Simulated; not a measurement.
# H6InNOSi: a spread of methods and bases

How do the results and run time of H6InNOSi respond when the settings are drawn wide?

The runs use an electronic-structure code, Gaussian basis; the settings change from run to run.

## 1. The geometry

The structure was relaxed beforehand with PBE0-D4 in a triple-zeta def2 set. In takes a core potential in def2 sets; no spin-orbit term is included.

SMILES `[OH][InH][NH][SiH3]`, 10 atoms, charge 0, spin multiplicity 1.

Atoms are counted from 1 here; the program's logs count them from 0.

Bond lengths: O1–In2 1.985 Å, O1–H5 0.959 Å, In2–N3 2.027 Å, In2–H6 1.690 Å, N3–Si4 1.716 Å, N3–H7 1.010 Å, Si4–H8 1.489 Å, Si4–H9 1.492 Å, Si4–H10 1.492 Å. Angles: In2–O1–H5 113.7°, O1–In2–N3 111.8°, O1–In2–H6 120.9°, N3–In2–H6 127.3°, In2–N3–Si4 127.6°, In2–N3–H7 115.4°, Si4–N3–H7 117.1°, N3–Si4–H8 106.8°, N3–Si4–H9 113.1°, N3–Si4–H10 113.2°, H8–Si4–H9 108.5°, H8–Si4–H10 108.4°, H9–Si4–H10 106.7°.

Coordinates:

```xyz
10
charge 0, multiplicity 1
O    -2.3026    1.3876    1.6243
In   -1.5246    0.4878    0.0352
N     0.4215    0.0004    0.3220
Si    1.4760   -0.7860   -0.7795
H    -1.6835    1.4947    2.3494
H    -2.4577    0.2071   -1.3458
H     0.8027    0.2535    1.2227
H     0.6895   -1.0469   -2.0168
H     2.6662    0.0376   -1.1410
H     1.9957   -2.0872   -0.2674
```

## 2. r2SCAN/ANO-RCC-VTZP

This run has coordinates scaled by 0.92, the search for lower states set to full.

Contents of in.yaml:

```yaml
crystal:
  periodic: [false, false, false]
  atoms:
    - {symbol: O, position_ang: [-2.118432, 1.276585, 1.494367]}
    - {symbol: In, position_ang: [-1.402664, 0.448817, 0.032375]}
    - {symbol: N, position_ang: [0.387798, 0.000390, 0.296277]}
    - {symbol: Si, position_ang: [1.357944, -0.723087, -0.717164]}
    - {symbol: H, position_ang: [-1.548821, 1.375125, 2.161436]}
    - {symbol: H, position_ang: [-2.261046, 0.190533, -1.238117]}
    - {symbol: H, position_ang: [0.738512, 0.233213, 1.124928]}
    - {symbol: H, position_ang: [0.634326, -0.963139, -1.855430]}
    - {symbol: H, position_ang: [2.452891, 0.034572, -1.049746]}
    - {symbol: H, position_ang: [1.836038, -1.920205, -0.245982]}
basis:
  gaussian: {orbitals: ANO-RCC-VTZP}
hamiltonian: {xc: {name: r2SCAN}}
scf: {lower_state_search: full}
output: {forces: true}
```

Launch:

```console
$ dft run in.yaml --threads 4 --pin off --events-out ev --progress --plain --max-ram 10444MiB
```

The program printed, cut to the lines that bear on the results:

```text
Functional definition: r2SCAN
  name "r2SCAN"
  cite "Furness, Kaplan, Ning, Perdew & Sun, J. Phys. Chem. Lett. 11, 8208 (2020) doi:10.1021/acs.jpclett.0c02405"
  cite "Furness, Kaplan, Ning, Perdew & Sun, J. Phys. Chem. Lett. 11, 9248 (2020) doi:10.1021/acs.jpclett.0c03077"
  parent r2scan
[...]
1762 factors; their error is unknown
[...]
mean field -171557.81497313 eV, -6304.6334141990 hartree, gradient 2.0e-5 eV, S^2 0.000000; 0 other end points of the search recorded, 0 dependent functions left out
[...]
reference -171557.81500094 eV, -6304.6334152210 hartree; 42, 42 occupied and 204, 204 virtual orbitals, 1762 factors
Total energy: -171557.81500094 eV, -6304.6334152210 hartree
Relativity: scalar
Atom 0 at    -2.118432     1.276585     1.494367 Å, force    -4.939537     1.541523     0.006982 eV/Å
Atom 1 at    -1.402664     0.448817     0.032375 Å, force    -1.491883    -0.751840    -2.941586 eV/Å
Atom 2 at     0.387798     0.000390     0.296277 Å, force    -0.829887     0.417609     0.363366 eV/Å
Atom 3 at     1.357944    -0.723087    -0.717164 Å, force     1.872870    -1.295644    -1.712993 eV/Å
Atom 4 at    -1.548821     1.375125     2.161436 Å, force     3.128132     0.784226     4.250806 eV/Å
Atom 5 at    -2.261046     0.190533    -1.238117 Å, force    -1.377497    -0.398672    -2.001182 eV/Å
Atom 6 at     0.738512     0.233213     1.124928 Å, force     1.745065     1.210714     4.247897 eV/Å
Atom 7 at     0.634326    -0.963139    -1.855430 Å, force    -1.379506    -0.543967    -2.379110 eV/Å
Atom 8 at     2.452891     0.034572    -1.049746 Å, force     2.256905     1.484466    -0.726008 eV/Å
Atom 9 at     1.836038    -1.920205    -0.245982 Å, force     1.015339    -2.448417     0.891829 eV/Å
Dipole moment:     0.161314     0.017605     0.164179 e Å
```

Run time: 16 s. Hardware: 4 threads of Intel Xeon Platinum 8175M at 2.50GHz, shared host; peak memory 0.71 GiB.

Largest force 5.336 eV/Å, dipole 1.11 D.

## 3. RPA/ANO-RCC-VTZP

Set apart from the defaults: multiplicity 3.

Contents of in.yaml:

```yaml
crystal:
  periodic: [false, false, false]
  atoms:
    - {symbol: O, position_ang: [-2.302644, 1.387592, 1.624312]}
    - {symbol: In, position_ang: [-1.524635, 0.487845, 0.035190]}
    - {symbol: N, position_ang: [0.421519, 0.000424, 0.322040]}
    - {symbol: Si, position_ang: [1.476026, -0.785964, -0.779526]}
    - {symbol: H, position_ang: [-1.683501, 1.494701, 2.349386]}
    - {symbol: H, position_ang: [-2.457659, 0.207101, -1.345779]}
    - {symbol: H, position_ang: [0.802730, 0.253492, 1.222748]}
    - {symbol: H, position_ang: [0.689485, -1.046891, -2.016771]}
    - {symbol: H, position_ang: [2.666185, 0.037579, -1.141029]}
    - {symbol: H, position_ang: [1.995693, -2.087179, -0.267372]}
basis:
  gaussian: {orbitals: ANO-RCC-VTZP}
magnetization: {spin_polarized: true, initial_magnetization: 2}
hamiltonian: {xc: {name: HSE06}}
correlation: {method: rpa}
```

Launched as before.

The program printed, cut to the lines that bear on the results:

```text
Functional definition: HSE06
  name "HSE06"
  cite "Heyd, Scuseria & Ernzerhof, J. Chem. Phys. 118, 8207 (2003) doi:10.1063/1.1564060"
  cite "Krukau, Vydrov, Izmaylov & Scuseria, J. Chem. Phys. 125, 224106 (2006) doi:10.1063/1.2404663"
  cite "Heyd & Scuseria, J. Chem. Phys. 120, 7274 (2004) doi:10.1063/1.1668634"
  cite "Ernzerhof & Perdew, J. Chem. Phys. 109, 3313 (1998) doi:10.1063/1.476928"
  cite "Perdew, Burke & Ernzerhof, Phys. Rev. Lett. 77, 3865 (1996) doi:10.1103/PhysRevLett.77.3865"
  parent pbe
[...]
  # The whole range is PBE's own exchange, as in plane waves. The composition of these papers is wPBEh.
[...]
1599 factors; integrals over basis functions are off by at most 9.5e-4 eV
135 factors; integrals over basis functions are off by at most 1.4e-6 eV
[...]
mean field -171541.19087741 eV, -6304.0224899494 hartree, gradient 2.2e-6 eV, S^2 2.008021; 10 other end points of the search recorded, 0 dependent functions left out
25 core orbitals not correlated: weight in the atoms' cores, before any rotation towards them, 1.000 or more for the frozen orbitals, at most 0.000 for the correlated occupied ones
reference -171445.77939946 eV, -6300.5161828071 hartree; 18, 16 occupied and 203, 205 virtual orbitals, 1599 factors
Total energy: -171487.18690095 eV, -6302.0378804199 hartree
Relativity: scalar
```

Run time: 91 s. Hardware: 4 threads of Intel Xeon Platinum 8175M at 2.50GHz, shared host; peak memory 1.8 GiB.

⟨S²⟩ 2.008.

## 4. revPBE0/def2-TZVPD

This run has relativity set to scalar.

Edit in.yaml of step 3 so:

```diff
@@ -14,5 +14,4 @@
 basis:
-  gaussian: {orbitals: ANO-RCC-VTZP}
-magnetization: {spin_polarized: true, initial_magnetization: 2}
-hamiltonian: {xc: {name: HSE06}}
-correlation: {method: rpa}
+  gaussian: {orbitals: def2-TZVPD}
+hamiltonian: {xc: {name: revPBE0}, pseudopotentials: {relativity: scalar}}
+output: {forces: true}
```

Same command.

The program printed, cut to the lines that bear on the results:

```text
Functional definition: revPBE0
  name "revPBE0"
  cite "Zhang & Yang, Phys. Rev. Lett. 80, 890 (1998) doi:10.1103/PhysRevLett.80.890"
  cite "Adamo & Barone, J. Chem. Phys. 110, 6158 (1999) doi:10.1063/1.478522"
  cite "Perdew, Burke & Ernzerhof, Phys. Rev. Lett. 77, 3865 (1996) doi:10.1103/PhysRevLett.77.3865"
[...]
1478 factors; their error is unknown
[...]
mean field -16703.71820788 eV, -613.8503219529 hartree, gradient 1.8e-5 eV, S^2 0.000000; 0 other end points of the search recorded, 0 dependent functions left out
[...]
reference -16703.71826874 eV, -613.8503241894 hartree; 28, 28 occupied and 202, 202 virtual orbitals, 1478 factors
Total energy: -16703.71826874 eV, -613.8503241894 hartree
Relativity: scalar
Atom 0 at    -2.302644     1.387592     1.624312 Å, force    -0.092778     0.085506     0.136634 eV/Å
Atom 1 at    -1.524635     0.487845     0.035190 Å, force    -0.029874    -0.034940    -0.106655 eV/Å
Atom 2 at     0.421519     0.000424     0.322040 Å, force     0.051512     0.002472     0.045267 eV/Å
Atom 3 at     1.476026    -0.785964    -0.779526 Å, force     0.089591    -0.054057    -0.063716 eV/Å
Atom 4 at    -1.683501     1.494701     2.349386 Å, force    -0.000033     0.010844     0.026109 eV/Å
Atom 5 at    -2.457659     0.207101    -1.345779 Å, force    -0.042120    -0.005150    -0.044695 eV/Å
Atom 6 at     0.802730     0.253492     1.222748 Å, force     0.004936     0.006167     0.018977 eV/Å
Atom 7 at     0.689485    -1.046891    -2.016771 Å, force     0.003113    -0.004708    -0.008574 eV/Å
Atom 8 at     2.666185     0.037579    -1.141029 Å, force     0.010962     0.006912    -0.005910 eV/Å
Atom 9 at     1.995693    -2.087179    -0.267372 Å, force     0.004692    -0.013046     0.002565 eV/Å
Dipole moment:     0.145138    -0.028885     0.039696 e Å
```

Run time: 5.5 s. Hardware: 4 threads of Intel Xeon Platinum 8175M at 2.50GHz, shared host; peak memory 0.7 GiB.

Largest force 0.186 eV/Å, dipole 0.74 D.

## 5. PBE-QIDH/def2-mTZVP

This run has unrestricted orbitals, atoms shaken by 0.03 Å, high accuracy.

Contents of in.yaml:

```yaml
crystal:
  periodic: [false, false, false]
  atoms:
    - {symbol: O, position_ang: [-2.256262, 1.373978, 1.641212]}
    - {symbol: In, position_ang: [-1.462065, 0.485924, 0.049065]}
    - {symbol: N, position_ang: [0.425296, 0.027313, 0.326404]}
    - {symbol: Si, position_ang: [1.524279, -0.752319, -0.771258]}
    - {symbol: H, position_ang: [-1.664738, 1.471459, 2.409561]}
    - {symbol: H, position_ang: [-2.473137, 0.141948, -1.335767]}
    - {symbol: H, position_ang: [0.815127, 0.262747, 1.204464]}
    - {symbol: H, position_ang: [0.722660, -1.028554, -2.036365]}
    - {symbol: H, position_ang: [2.671677, 0.060354, -1.132397]}
    - {symbol: H, position_ang: [1.969717, -2.072230, -0.259644]}
basis:
  gaussian: {orbitals: def2-mTZVP}
magnetization: {spin_polarized: true, initial_magnetization: 0}
hamiltonian: {xc: {name: PBE-QIDH}}
accuracy: high
output: {forces: true}
```

The command is unchanged.

The program printed, cut to the lines that bear on the results:

```text
Functional definition: PBE-QIDH
  name "PBE-QIDH"
  cite "Brémond, Sancho-García, Pérez-Jiménez & Adamo, J. Chem. Phys. 141, 031101 (2014) doi:10.1063/1.4890314"
  cite "Perdew, Burke & Ernzerhof, Phys. Rev. Lett. 77, 3865 (1996) doi:10.1103/PhysRevLett.77.3865"
[...]
2488 factors; integrals over basis functions are off by at most 1.1e-8 eV
[...]
mean field -16663.47614494 eV, -612.3714534167 hartree, gradient 5.9e-8 eV, S^2 0.000000; 0 other end points of the search recorded, 0 dependent functions left out
11 core orbitals not correlated: weight in the atoms' cores, before any rotation towards them, 1.000 or more for the frozen orbitals, at most 0.000 for the correlated occupied ones
reference -16663.47614684 eV, -612.3714534864 hartree; 17, 17 occupied and 91, 91 virtual orbitals, 2488 factors
second order -18.18109523 eV of doubles, -0.00000000 eV of singles
[...]
Atom 0 at    -2.256262     1.373978     1.641212 Å, force     0.301062     0.148390     0.649478 eV/Å
Atom 1 at    -1.462065     0.485924     0.049065 Å, force    -1.607126     0.090770    -0.626990 eV/Å
Atom 2 at     0.425296     0.027313     0.326404 Å, force     1.378506    -0.732843    -1.035460 eV/Å
Atom 3 at     1.524279    -0.752319    -0.771258 Å, force    -1.406946    -0.451518    -0.314327 eV/Å
Atom 4 at    -1.664738     1.471459     2.409561 Å, force    -0.421822    -0.081711    -0.635136 eV/Å
Atom 5 at    -2.473137     0.141948    -1.335767 Å, force     0.385468     0.179060     0.507562 eV/Å
Atom 6 at     0.815127     0.262747     1.204464 Å, force     0.303284     0.307901     0.957690 eV/Å
Atom 7 at     0.722660    -1.028554    -2.036365 Å, force     0.373234     0.169722     0.534795 eV/Å
Atom 8 at     2.671677     0.060354    -1.132397 Å, force     0.518000     0.279030    -0.049857 eV/Å
Atom 9 at     1.969717    -2.072230    -0.259644 Å, force     0.176341     0.091199     0.012245 eV/Å
Dipole moment:     0.328257    -0.045615     0.050191 e Å
```

Wall time 23 s (4 threads of Intel Xeon Platinum 8175M at 2.50GHz, shared host); peak memory 1 GiB.

Largest force 1.873 eV/Å, dipole 1.61 D, ⟨S²⟩ 0.000.

## 6. B2PLYP/def2-TZVPP

Set apart from the defaults: atoms shaken by 0.03 Å.

Contents of in.yaml:

```yaml
crystal:
  periodic: [false, false, false]
  atoms:
    - {symbol: O, position_ang: [-2.326427, 1.360637, 1.654407]}
    - {symbol: In, position_ang: [-1.523633, 0.511966, 0.009360]}
    - {symbol: N, position_ang: [0.455950, 0.052457, 0.307789]}
    - {symbol: Si, position_ang: [1.439099, -0.773177, -0.738740]}
    - {symbol: H, position_ang: [-1.662047, 1.450460, 2.309833]}
    - {symbol: H, position_ang: [-2.497690, 0.179052, -1.309217]}
    - {symbol: H, position_ang: [0.866039, 0.206961, 1.211158]}
    - {symbol: H, position_ang: [0.608881, -1.023298, -2.061329]}
    - {symbol: H, position_ang: [2.641913, 0.001486, -1.094979]}
    - {symbol: H, position_ang: [1.949970, -2.112438, -0.277045]}
basis:
  gaussian: {orbitals: def2-TZVPP}
hamiltonian: {xc: {name: B2PLYP}}
output: {forces: true}
```

The command is unchanged.

The program printed, cut to the lines that bear on the results:

```text
Functional definition: B2PLYP
  name "B2PLYP"
  cite "Grimme, J. Chem. Phys. 124, 034108 (2006) doi:10.1063/1.2148954"
  cite "Becke, Phys. Rev. A 38, 3098 (1988) doi:10.1103/PhysRevA.38.3098"
  cite "Lee, Yang & Parr, Phys. Rev. B 37, 785 (1988) doi:10.1103/PhysRevB.37.785"
[...]
1580 factors; integrals over basis functions are off by at most 9.1e-4 eV
[...]
mean field -16669.51080717 eV, -612.5932231633 hartree, gradient 9.9e-6 eV, S^2 0.000000; 0 other end points of the search recorded, 0 dependent functions left out
11 core orbitals not correlated: weight in the atoms' cores, before any rotation towards them, 1.000 or more for the frozen orbitals, at most 0.000 for the correlated occupied ones
reference -16669.51100164 eV, -612.5932303097 hartree; 17, 17 occupied and 210, 210 virtual orbitals, 1580 factors
second order -28.98629138 eV of doubles, -0.00000000 eV of singles
[...]
Atom 0 at    -2.326427     1.360637     1.654407 Å, force    -0.628291    -0.303175    -1.286082 eV/Å
Atom 1 at    -1.523633     0.511966     0.009360 Å, force     0.104901     0.041260     0.629873 eV/Å
Atom 2 at     0.455950     0.052457     0.307789 Å, force    -1.325671     0.627237     0.878826 eV/Å
Atom 3 at     1.439099    -0.773177    -0.738740 Å, force     0.550534    -1.445150    -2.533557 eV/Å
Atom 4 at    -1.662047     1.450460     2.309833 Å, force     0.843955     0.202737     1.040236 eV/Å
Atom 5 at    -2.497690     0.179052    -1.309217 Å, force    -0.041166     0.011814    -0.186697 eV/Å
Atom 6 at     0.866039     0.206961     1.211158 Å, force    -0.175511     0.276290     0.387638 eV/Å
Atom 7 at     0.608881    -1.023298    -2.061329 Å, force     0.736105     0.220735     1.173341 eV/Å
Atom 8 at     2.641913     0.001486    -1.094979 Å, force     0.161421     0.050615    -0.095949 eV/Å
Atom 9 at     1.949970    -2.112438    -0.277045 Å, force    -0.226277     0.317636    -0.007628 eV/Å
Dipole moment:     0.126813     0.009919     0.067050 e Å
```

Wall time 15 s (4 threads of Intel Xeon Platinum 8175M at 2.50GHz, shared host); peak memory 0.81 GiB.

Largest force 2.968 eV/Å, dipole 0.69 D.

## 7. SVWN5/def2-SVP

This run has a grid of angular degree 23, high accuracy, the search for lower states set to full.

Contents of in.yaml:

```yaml
crystal:
  periodic: [false, false, false]
  atoms:
    - {symbol: O, position_ang: [-2.302644, 1.387592, 1.624312]}
    - {symbol: In, position_ang: [-1.524635, 0.487845, 0.035190]}
    - {symbol: N, position_ang: [0.421519, 0.000424, 0.322040]}
    - {symbol: Si, position_ang: [1.476026, -0.785964, -0.779526]}
    - {symbol: H, position_ang: [-1.683501, 1.494701, 2.349386]}
    - {symbol: H, position_ang: [-2.457659, 0.207101, -1.345779]}
    - {symbol: H, position_ang: [0.802730, 0.253492, 1.222748]}
    - {symbol: H, position_ang: [0.689485, -1.046891, -2.016771]}
    - {symbol: H, position_ang: [2.666185, 0.037579, -1.141029]}
    - {symbol: H, position_ang: [1.995693, -2.087179, -0.267372]}
basis:
  gaussian: {orbitals: def2-SVP, final_grid: {core_spheres: 8, valence_spheres: 7, degree: 23}}
hamiltonian: {xc: {name: SVWN5}}
accuracy: high
scf: {lower_state_search: full}
output: {forces: true}
```

Launched as before.

The program printed, cut to the lines that bear on the results:

```text
Functional definition: SVWN5
  name "SVWN5"
  cite "Dirac, Proc. Camb. Phil. Soc. 26, 376 (1930) doi:10.1017/S0305004100016108"
  cite "Slater, Phys. Rev. 81, 385 (1951) doi:10.1103/PhysRev.81.385"
  cite "Vosko, Wilk & Nusair, Can. J. Phys. 58, 1200 (1980) doi:10.1139/p80-159"
[...]
2426 factors; integrals over basis functions are off by at most 8.4e-9 eV
[...]
mean field -16613.41977655 eV, -610.5319158077 hartree, gradient 4.4e-8 eV, S^2 0.000000; 0 other end points of the search recorded, 0 dependent functions left out
[...]
reference -16613.41978136 eV, -610.5319159844 hartree; 28, 28 occupied and 74, 74 virtual orbitals, 2426 factors
Total energy: -16613.41978136 eV, -610.5319159844 hartree
Atom 0 at    -2.302644     1.387592     1.624312 Å, force    -0.628360    -0.048903    -0.591300 eV/Å
Atom 1 at    -1.524635     0.487845     0.035190 Å, force     0.046700    -0.026467    -0.028465 eV/Å
Atom 2 at     0.421519     0.000424     0.322040 Å, force    -0.449730    -0.007389    -0.359236 eV/Å
Atom 3 at     1.476026    -0.785964    -0.779526 Å, force    -0.038701     0.001978    -0.023028 eV/Å
Atom 4 at    -1.683501     1.494701     2.349386 Å, force     0.585914     0.070973     0.612599 eV/Å
Atom 5 at    -2.457659     0.207101    -1.345779 Å, force    -0.023401    -0.003608    -0.027068 eV/Å
Atom 6 at     0.802730     0.253492     1.222748 Å, force     0.255123     0.207023     0.694037 eV/Å
Atom 7 at     0.689485    -1.046891    -2.016771 Å, force    -0.171389    -0.063585    -0.285542 eV/Å
Atom 8 at     2.666185     0.037579    -1.141029 Å, force     0.292578     0.191103    -0.101327 eV/Å
Atom 9 at     1.995693    -2.087179    -0.267372 Å, force     0.131265    -0.321125     0.109329 eV/Å
Dipole moment:     0.177777     0.004030     0.143798 e Å
```

Wall time 3.2 s (4 threads of Intel Xeon Platinum 8175M at 2.50GHz, shared host).

Largest force 0.864 eV/Å, dipole 1.10 D.

## 8. The runs in one table

```
              level  charge  multiplicity  geometry  functions  energy (eV)   time
r2SCAN/ANO-RCC-VTZP       0             1    scaled        246  -171557.815   16 s
   RPA/ANO-RCC-VTZP       0             3   relaxed        246  -171487.187   91 s
 revPBE0/def2-TZVPD       0             1   relaxed        230   -16703.718  5.5 s
PBE-QIDH/def2-mTZVP       0             1    shaken        119   -16669.537   23 s
  B2PLYP/def2-TZVPP       0             1    shaken        238   -16677.337   15 s
     SVWN5/def2-SVP       0             1   relaxed        102   -16613.420  3.2 s
```

## 9. Summary of results

| quantity | value |
| --- | --- |
| runs | 6 |
| quickest | SVWN5/def2-SVP, 3.2 s |
| slowest | RPA/ANO-RCC-VTZP, 91 s |
| spread of total energies, same state and geometry | 90.3 eV |
| dipole, same state and geometry | 0.74 to 1.10 D |

What this shows: Run time spans a factor of 29, from SVWN5/def2-SVP to RPA/ANO-RCC-VTZP. The jobs differ in tasks and options as well as level. The totals spread over 90 eV; they can't be compared across methods or bases. Some of these runs are scalar-relativistic and others not, which shifts the totals of all-electron atoms past neon by eV; core potentials, where a basis has them, take the core out of the total altogether. At the PBE0-D4/def2-TZVP geometry and in the same state, runs without warnings or point charges leave forces up to 0.86 eV/Å (SVWN5/def2-SVP), against 5.3 eV/Å where the atoms were moved.
